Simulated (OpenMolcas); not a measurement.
# Au³⁺ among point charges: CASSCF and CASPT2 levels and susceptibility

Aim: the splitting of the states of Au³⁺ in the field of 5 point charges, its lowest levels with spin-orbit coupling and its magnetic susceptibility.

Method: state-averaged CASSCF and CASPT2, spin-orbit coupling by RASSI with atomic mean-field integrals. Code: OpenMolcas 26.06.

## (1) What is computed

* Species: Au³⁺ (gold, Z = 79, 76 electrons)
* Basis: ANO-RCC-VDZP [7s6p4d2f], 59 functions
* Scalar Hamiltonian: DKH2, point nucleus
* Inactive shells: 1s 2s 2p 3s 3p 3d 4s 4p 4d 4f 5s 5p
* Active space: 8 electrons in 5 orbitals (5d)
* Some configurations of this space: 5d8
* Orbitals: optimised for each spin and parity, averaged over all roots

The outer shells:

5d8
```
5d [↑↓][↑↓][↑↓][↑ ][↑ ]
```

The ion sits among 5 point charges of -2 e arranged as a square pyramid (C4v), 1.96 Å from the ion, with the axial distance 1.980 Å.

The work runs as a chain of OpenMolcas steps in one folder; each step below is one input file. Labels, J, g values, rates, χT and fits are worked out afterwards by a script from the matrices that RASSI stores.

## (2) GATEWAY and SEWARD: basis and integrals

File a.inp:

```
&GATEWAY
Coord
1

Au 0.0 0.0 0.0
Basis=ANO-RCC-VDZP
Group=NoSym
NoMove
AngMom=0.0 0.0 0.0
AMFI
XField
5 Angstrom 0
1.960000 0.000000 0.000000 -2.000000
0.000000 1.960000 0.000000 -2.000000
-1.960000 0.000000 0.000000 -2.000000
0.000000 -1.960000 0.000000 -2.000000
0.000000 0.000000 1.979600 -2.000000
&SEWARD
```

The run is started by

```sh
OMP_NUM_THREADS=1 MOLCAS_MEM=1689 MOLCAS_PROJECT=a pymolcas a.inp > a.log
```

Standard output:

```text
Basis set label: AU.ANO-RCC...7S6P4D2F.

      Electronic valence basis set:
      ------------------
      Associated Effective Charge  79.000000 au
      Associated Actual Charge     79.000000 au
      Nuclear Model: Point charge

      Shell  nPrim  nBasis  Cartesian Spherical Contaminant
         s      24       7        X
         p      21       6        X
         d      15       4                 X
         f      11       2                 X
                  Relativistic Douglas-Kroll-Hess integrals:
                    - DKH order of Hamiltonian: 2
                    - DKH order of Properties : 0
                  Atomic mean-field integrals
```

## (3) Reference wave functions, triplets, 10 roots

File a.inp:

```
&RASSCF
FileOrb=start.orb
Symmetry=1
Spin=3
nActEl=8 0 0
Inactive=34
Ras2=5
CIRoot=10 10 1
SDav=10
CIMx=300
Iter=120 100
PrWF=0.3
OrbListing=Nothing
MaxOrb=0
>>> COPY $Project.JobIph JOB001
```

start.orb holds the contracted functions of the basis, ordered by shell, or the orbitals of the step before.

Standard output:

```text
Wave function specifications:
      -----------------------------

      Number of closed shell electrons          68
      Number of electrons in active shells       8
      Max number of holes in RAS1 space          0
      Max nr of electrons in RAS3 space          0
      Number of inactive orbitals               34
      Number of active orbitals                  5
      Number of secondary orbitals              20
      Spin quantum number                      1.0
      State symmetry                             1
Orbital specifications:
      -----------------------

      Symmetry species                           1
                                                 a
      Frozen orbitals                            0
      Inactive orbitals                         34
      Active orbitals                            5
      RAS1 orbitals                              0
      RAS2 orbitals                              5
      RAS3 orbitals                              0
      Secondary orbitals                        20
      Deleted orbitals                           0
      Number of basis functions                 59
      Number of CSFs                            10
      Number of root(s) required                10
      Iter CI   SX   CI       RASSCF       Energy    max ROT     max BLB   max BLB  Level Ln srch  Step   QN
          iter iter root      energy       change     param      element    value   shift minimum  type update
 Nr of preliminary CI iterations:   1
      Total energies have been shifted. Add               -18000.00 au
        1   1    9    0  -999.33341805    0.00E+00   1.57E-01*  39  52 1  5.32E-01*  0.00   0.00    SX    NO
        2   1    9    0  -999.62175479   -2.88E-01*  9.43E-02   34  47 1  1.29E-01*  0.06   0.00    SX    NO
        3   1    9    0  -999.65809073   -3.63E-02* -2.86E-02   39  52 1  6.53E-02*  0.00   0.00    SX    NO
        4   1    9    0  -999.66587476   -7.78E-03* -3.04E-02   37  50 1 -3.01E-02*  0.01   0.00    SX    NO
        5   1    8    0  -999.66787562   -2.00E-03*  5.04E-03   36  49 1  1.98E-02*  0.00   0.71    QN   YES
        6   1    8    0  -999.66867666   -8.01E-04* -6.96E-03   37  40 1 -4.10E-03*  0.00   1.23    QN   YES
        7   1    7    0  -999.66876266   -8.60E-05*  2.44E-03   37  40 1 -1.18E-03*  0.00   1.20    QN   YES
        8   1    7    0  -999.66876841   -5.75E-06*  1.43E-04   37  56 1  3.89E-04*  0.00   0.97    QN   YES
        9   1    6    0  -999.66876861   -1.97E-07*  5.73E-05   36  55 1 -9.17E-05   0.00   0.82    QN   YES
       10   1    4    0  -999.66876862   -1.44E-08* -2.24E-06   39  52 1 -4.14E-06   0.00   1.02    QN   YES
       11   1    3    0  -999.66876862   -4.00E-11  -4.14E-07   37  56 1  9.45E-07   0.00   2.50    QN   YES
      Convergence after 11 iterations
       12   1    3    0  -999.66876862    7.28E-12  -4.14E-07   37  50 1  8.37E-08   0.00   2.50    QN   YES
      Natural orbitals and occupation numbers for root  1
      sym 1:   2.000000   1.954557   1.954557   1.045443   1.045443
      Natural orbitals and occupation numbers for root  2
      sym 1:   1.954557   1.045443   2.000000   1.954557   1.045443
      Natural orbitals and occupation numbers for root  3
      sym 1:   1.079654   1.920346   2.000000   1.920346   1.079654
::    RASSCF root number  1 Total energy: -18999.71776684
::    RASSCF root number  2 Total energy: -18999.71776684
::    RASSCF root number  3 Total energy: -18999.71727535
::    RASSCF root number  4 Total energy: -18999.71641441
::    RASSCF root number  5 Total energy: -18999.67288111
::    RASSCF root number  6 Total energy: -18999.67288111
::    RASSCF root number  7 Total energy: -18999.67071589
::    RASSCF root number  8 Total energy: -18999.62407995
::    RASSCF root number  9 Total energy: -18999.58895237
::    RASSCF root number 10 Total energy: -18999.58895237
```

## (4) CASSCF: singlets, 15 roots

File a.inp:

```
&RASSCF
FileOrb=start.orb
Symmetry=1
Spin=1
nActEl=8 0 0
Inactive=34
Ras2=5
CIRoot=15 15 1
SDav=15
CIMx=300
Iter=120 100
PrWF=0.3
OrbListing=Nothing
MaxOrb=0
>>> COPY $Project.JobIph JOB002
```

Standard output:

```text
Wave function specifications:
      -----------------------------

      Number of closed shell electrons          68
      Number of electrons in active shells       8
      Max number of holes in RAS1 space          0
      Max nr of electrons in RAS3 space          0
      Number of inactive orbitals               34
      Number of active orbitals                  5
      Number of secondary orbitals              20
      Spin quantum number                      0.0
      State symmetry                             1
Orbital specifications:
      -----------------------

      Symmetry species                           1
                                                 a
      Frozen orbitals                            0
      Inactive orbitals                         34
      Active orbitals                            5
      RAS1 orbitals                              0
      RAS2 orbitals                              5
      RAS3 orbitals                              0
      Secondary orbitals                        20
      Deleted orbitals                           0
      Number of basis functions                 59
      Number of CSFs                            15
      Number of root(s) required                15
      Iter CI   SX   CI       RASSCF       Energy    max ROT     max BLB   max BLB  Level Ln srch  Step   QN
          iter iter root      energy       change     param      element    value   shift minimum  type update
 Nr of preliminary CI iterations:   1
      Total energies have been shifted. Add               -18000.00 au
        1   1    9    0  -999.60502342    0.00E+00  -2.47E-03   39  52 1 -6.72E-03*  0.00   0.00    SX    NO
        2   1    8    0  -999.60509767   -7.43E-05*  9.94E-04   32  47 1 -3.04E-03*  0.00   0.00    SX    NO
        3   1    7    0  -999.60510609   -8.42E-06*  6.66E-04   36  49 1 -1.54E-03*  0.00   0.00    SX    NO
        4   1    7    0  -999.60510915   -3.05E-06*  4.06E-04   32  47 1 -1.00E-03*  0.00   0.00    SX    NO
        5   1    7    0  -999.60511037   -1.23E-06*  1.61E-04   32  47 1  6.31E-04*  0.00   0.61    QN   YES
        6   1    5    0  -999.60511122   -8.52E-07*  8.37E-06   37  40 1  7.33E-06   0.00   1.00    QN   YES
        7   1    5    0  -999.60511122   -4.77E-10   6.39E-06   36  55 1  5.09E-06   0.00   1.06    QN   YES
      Convergence after  7 iterations
        8   1    5    0  -999.60511122   -1.24E-10   6.39E-06   36  55 1  9.04E-07   0.00   1.06    QN   YES
      Natural orbitals and occupation numbers for root  1
      sym 1:   1.982082   1.966928   1.988141   1.966928   0.095920
      Natural orbitals and occupation numbers for root  2
      sym 1:   2.000000   2.000000   1.000000   2.000000   1.000000
      Natural orbitals and occupation numbers for root  3
      sym 1:   1.037867   1.962133   2.000000   1.962133   1.037867
::    RASSCF root number  1 Total energy: -18999.70906258
::    RASSCF root number  2 Total energy: -18999.67440377
::    RASSCF root number  3 Total energy: -18999.66656573
::    RASSCF root number  4 Total energy: -18999.65534985
::    RASSCF root number  5 Total energy: -18999.65534985
::    RASSCF root number  6 Total energy: -18999.63208747
::    RASSCF root number  7 Total energy: -18999.62598459
::    RASSCF root number  8 Total energy: -18999.60590834
::    RASSCF root number  9 Total energy: -18999.60590834
::    RASSCF root number 10 Total energy: -18999.56949516
::    RASSCF root number 11 Total energy: -18999.56665423
::    RASSCF root number 12 Total energy: -18999.55343038
::    RASSCF root number 13 Total energy: -18999.55343038
::    RASSCF root number 14 Total energy: -18999.54660897
::    RASSCF root number 15 Total energy: -18999.45642874
```

## (5) State interaction with spin-orbit coupling

File a.inp:

```
&RASSI
NrOfJobIphs=2 10 15
1 2 3 4 5 6 7 8 9 10
1 2 3 4 5 6 7 8 9 10 11 12 13 14 15
IphNames
JOB001
JOB002
EJob
SpinOrbit
DIPRint=1.0
SOCoupling=1000.0
Subsets=2
Property=9
'ANGMOM' 1 'ANGMOM' 2 'ANGMOM' 3 'MLTPL  1' 1 'MLTPL  1' 2 'MLTPL  1' 3
'AMFI' 1 'AMFI' 2 'AMFI' 3
SOProperty=3
'ANGMOM' 1 'ANGMOM' 2 'ANGMOM' 3
```

Standard output:

```text
SPIN-FREE ENERGIES:
  (Shifted by EMIN (a.u.) =     -18999.7177668434)

 SF State       Relative EMIN(au)   Rel lowest level(eV)    D:o, cm**(-1)      L_eff

     1             0.0000000000        0.0000000000              0.0000         2.9
     2             0.0000000000        0.0000000000              0.0000         2.9
     3             0.0004914892        0.0133741038            107.8694         2.1
     4             0.0013524314        0.0368015336            296.8244         2.9
    11             0.0087042653        0.2368551259           1910.3654         3.2
    12             0.0433630775        1.1799694518           9517.0955         4.0
     5             0.0448857349        1.2214030698           9851.2801         2.8
     6             0.0448857349        1.2214030698           9851.2801         2.8
     7             0.0470509514        1.2803216107          10326.4902         2.9
    13             0.0512011111        1.3932532110          11237.3450         2.5
    14             0.0624169954        1.6984529695          13698.9471         2.8
    15             0.0624169954        1.6984529695          13698.9471         2.8
    16             0.0856793709        2.3314544536          18804.4483         3.1
    17             0.0917822582        2.4975224773          20143.8773         2.3
     8             0.0936868961        2.5493503156          20561.8970         2.2
    18             0.1118585023        3.0438249111          24550.1036         3.6
    19             0.1118585023        3.0438249111          24550.1036         3.6
    10             0.1288144749        3.5052204306          28271.5094         1.3
     9             0.1288144749        3.5052204306          28271.5094         1.3
    20             0.1482716824        4.0346780189          32541.8728         3.5
    21             0.1511126150        4.1119837327          33165.3855         3.7
    22             0.1643364669        4.4718230745          36067.6855         3.6
    23             0.1643364669        4.4718230745          36067.6855         3.6
    24             0.1711578698        4.6574429035          37564.8104         3.7
    25             0.2613381070        7.1113721696          57357.0847         0.5
     Dipole printing threshold changed to   1.00000000E+00

++ Dipole transition strengths (spin-free states):
   -----------------------------------------------
     for osc. strength at least  1.00000000E+00

  ( Max oscillator strength is only    2.3846327138470782E-004 )
--
Eigenvalues of complex Hamiltonian:
   -----------------------------------
  (Shifted by EMIN (a.u.) =     -18999.7177668434)

 SO State       Relative EMIN(au)   Rel lowest level(eV)    D:o, cm**(-1)     J-value

     1            -0.0456079111        0.0000000000              0.0000         1.6
     2            -0.0405736293        0.1369897869           1104.8971         2.8
     3            -0.0401457134        0.1486339703           1198.8138         1.6
     4            -0.0362789578        0.2538537499           2047.4686         3.1
     5            -0.0362789578        0.2538537498           2047.4686         3.1
     6            -0.0335989505        0.3267804639           2635.6622         3.3
     7            -0.0215161124        0.6555712377           5287.5386         2.7
     8            -0.0215161124        0.6555712380           5287.5386         2.7
     9            -0.0140673390        0.8582626891           6922.3554         2.7
    10             0.0166246481        1.6934342045          13658.4680         2.9
    11             0.0178694645        1.7273073844          13931.6736         1.4
    12             0.0178694645        1.7273073846          13931.6736         1.4
    13             0.0224683951        1.8524506600          14941.0222         2.6
    14             0.0279771062        2.0023503275          16150.0445         2.8
    15             0.0279771062        2.0023503277          16150.0445         2.8
    16             0.0290299446        2.0309995190          16381.1159         1.3
    17             0.0405558577        2.3446355912          18910.7614         1.9
    18             0.0405558577        2.3446355914          18910.7614         1.9
    19             0.0406866899        2.3481957166          18939.4757         2.0
    20             0.0433493880        2.4206514251          19523.8704         1.8
    21             0.0439043037        2.4357514503          19645.6603         2.3
    22             0.0473164072        2.5285995148          20394.5305         1.8
    23             0.0584098970        2.8304687531          22829.2701         2.1
    24             0.0781091705        3.3665132924          27152.7609         2.3
    25             0.0781091705        3.3665132926          27152.7609         2.3
    26             0.0855585502        3.5692212389          28787.7107         1.6
    27             0.0953673948        3.8361334985          30940.5033         2.2
    28             0.0956120024        3.8427896109          30994.1884         1.2
    29             0.1025666396        4.0320349312          32520.5549         2.7
    30             0.1025666396        4.0320349301          32520.5549         2.7
    31             0.1085955228        4.1960891987          33843.7418         1.5
    32             0.1208419576        4.5293316681          36531.5236         2.4
    33             0.1318922492        4.8300254194          38956.7822         2.2
    34             0.1318922492        4.8300254190          38956.7822         2.2
    35             0.1344784968        4.9004008021          39524.3980         1.7
    36             0.1376834479        4.9876119635          40227.8034         2.7
    37             0.1388045788        5.0181194916          40473.8632         1.8
    38             0.1388045788        5.0181194916          40473.8632         1.8
    39             0.1419069004        5.1025379622          41154.7441         1.3
    40             0.1676701483        5.8035916523          46809.1235         2.3
    41             0.1689130338        5.8374122895          47081.9053         2.1
Weights of the five most important spin-orbit-free states for each spin-orbit state.

 SO State  Total energy (au)           Spin-free states, spin, and weights
 -------------------------------------------------------------------------------------------------------
    1        -0.045608      11 0.0  0.2877    2 1.0  0.2685    1 1.0  0.2685    3 1.0  0.0882    6 1.0  0.0401
    2        -0.040574       3 1.0  0.5769    1 1.0  0.1380    2 1.0  0.1380   11 0.0  0.0768   16 0.0  0.0643
    3        -0.040146       2 1.0  0.3979    1 1.0  0.3979   12 0.0  0.0879    6 1.0  0.0580    5 1.0  0.0580
    4        -0.036279       2 1.0  0.3936    4 1.0  0.3533    3 1.0  0.1284    7 1.0  0.0466    1 1.0  0.0272
    5        -0.036279       1 1.0  0.3936    4 1.0  0.3533    3 1.0  0.1284    7 1.0  0.0466    2 1.0  0.0272
    6        -0.033599       4 1.0  0.5527    1 1.0  0.1592    2 1.0  0.1592    5 1.0  0.0488    6 1.0  0.0488
    7        -0.021516       3 1.0  0.3791    4 1.0  0.2270    6 1.0  0.1653   15 0.0  0.1160    7 1.0  0.0893
    8        -0.021516       3 1.0  0.3791    4 1.0  0.2270    5 1.0  0.1653   14 0.0  0.1160    7 1.0  0.0893
    9        -0.014067       2 1.0  0.2079    1 1.0  0.2079   13 0.0  0.2065    7 1.0  0.1675    5 1.0  0.1019
   10         0.016625       6 1.0  0.2945    5 1.0  0.2945   11 0.0  0.2294    8 1.0  0.0989    3 1.0  0.0310
   11         0.017869       2 1.0  0.4341    3 1.0  0.2326    4 1.0  0.1863    1 1.0  0.0583   14 0.0  0.0362
   12         0.017869       1 1.0  0.4341    3 1.0  0.2326    4 1.0  0.1863    2 1.0  0.0583   15 0.0  0.0362
```

These steps: 9.7 s of run time, 1 thread of AMD EPYC 7R13 (Zen 3), shared host.

States without spin-orbit coupling:

| state | degeneracy | E (cm-1) | free-ion L (%) |
| --- | --- | --- | --- |
| triplet | 2 | 0 | F (94) |
| triplet | 1 | 108 | P (51) |
| triplet | 1 | 297 | F (100) |
| singlet | 1 | 1910 | G (59) |
| singlet | 1 | 9517 | G (100) |
| triplet | 2 | 9851 | F (94) |
| triplet | 1 | 10326 | F (100) |
| singlet | 1 | 11237 | D (76) |
| singlet | 2 | 13699 | D (65) |
| singlet | 1 | 18804 | G (50) |
| singlet | 1 | 20144 | D (87) |
| triplet | 1 | 20562 | F (51) |
| singlet | 2 | 24550 | G (79) |
| triplet | 2 | 28272 | P (88) |
| singlet | 1 | 32542 | G (76) |
| singlet | 1 | 33165 | G (87) |
| singlet | 2 | 36068 | G (87) |
| singlet | 1 | 37565 | G (91) |
| singlet | 1 | 57357 | S (90) |

With spin-orbit coupling:

```json
{"E (cm-1)": "0.0", "Degeneracy": "1", "2S+1": "3", "g": ""}
{"E (cm-1)": "1105", "Degeneracy": "1", "2S+1": "3", "g": ""}
{"E (cm-1)": "1199", "Degeneracy": "1", "2S+1": "3", "g": ""}
{"E (cm-1)": "2047", "Degeneracy": "2", "2S+1": "3", "g": "0.00 0.00 3.01"}
{"E (cm-1)": "2636", "Degeneracy": "1", "2S+1": "3", "g": ""}
{"E (cm-1)": "5288", "Degeneracy": "2", "2S+1": "3", "g": "0.00 0.00 0.70"}
{"E (cm-1)": "6922", "Degeneracy": "1", "2S+1": "3", "g": ""}
{"E (cm-1)": "13658", "Degeneracy": "1", "2S+1": "3", "g": ""}
{"E (cm-1)": "13932", "Degeneracy": "2", "2S+1": "3", "g": "0.00 0.00 2.62"}
{"E (cm-1)": "14941", "Degeneracy": "1", "2S+1": "3", "g": ""}
{"E (cm-1)": "16150", "Degeneracy": "2", "2S+1": "3", "g": "0.00 0.00 0.60"}
{"E (cm-1)": "16381", "Degeneracy": "1", "2S+1": "3", "g": ""}
{"E (cm-1)": "18911", "Degeneracy": "2", "2S+1": "3", "g": "0.00 0.00 0.71"}
{"E (cm-1)": "18939", "Degeneracy": "1", "2S+1": "3", "g": ""}
{"E (cm-1)": "19524", "Degeneracy": "1", "2S+1": "3", "g": ""}
{"E (cm-1)": "19646", "Degeneracy": "1", "2S+1": "3", "g": ""}
{"E (cm-1)": "20395", "Degeneracy": "1", "2S+1": "1", "g": ""}
{"E (cm-1)": "22829", "Degeneracy": "1", "2S+1": "3", "g": ""}
{"E (cm-1)": "27153", "Degeneracy": "2", "2S+1": "3", "g": "0.00 0.00 1.49"}
{"E (cm-1)": "28788", "Degeneracy": "1", "2S+1": "3", "g": ""}
{"E (cm-1)": "30941", "Degeneracy": "1", "2S+1": "3", "g": ""}
{"E (cm-1)": "30994", "Degeneracy": "1", "2S+1": "3", "g": ""}
{"E (cm-1)": "32521", "Degeneracy": "2", "2S+1": "1", "g": "0.00 0.00 3.66"}
{"E (cm-1)": "33844", "Degeneracy": "1", "2S+1": "3", "g": ""}
```

Principal g values are given for doublets only; a zero marks a field direction without first-order Zeeman splitting.

Powder χT (cm³ K/mol): 0.01 at 2 K, 0.01 at 5 K, 0.03 at 10 K, 0.05 at 20 K, 0.13 at 50 K, 0.26 at 100 K, 0.40 at 150 K, 0.53 at 200 K, 0.66 at 250 K, 0.79 at 300 K.

Orbitals of the lowest block (energies include the constant potential of the surroundings):

| shell | space | energy (hartree) | mean occupation | ⟨r²⟩ (bohr²) |
| --- | --- | --- | --- | --- |
| 1s | inactive | -2974.6777 | 2.000 | 0.000362 |
| 2s | inactive | -529.7959 | 2.000 | 0.00591 |
| 2p | inactive | -460.3096 | 6.000 | 0.00497 |
| 3s | inactive | -126.5979 | 2.000 | 0.0385 |
| 3p | inactive | -105.9678 | 6.000 | 0.0394 |
| 3d | inactive | -82.7536 | 10.000 | 0.0330 |
| 4s | inactive | -27.8250 | 2.000 | 0.187 |
| 4p | inactive | -20.9025 | 6.000 | 0.212 |
| 4d | inactive | -12.1880 | 10.000 | 0.242 |
| 4f | inactive | -2.5279 | 14.000 | 0.296 |
| 5s | inactive | -3.3946 | 2.000 | 0.990 |
| 5p | inactive | -1.4364 | 6.000 | 1.28 |
| 5d | RAS2 |  | 8.000 | 2.63 |

[end of part 1 of 2]
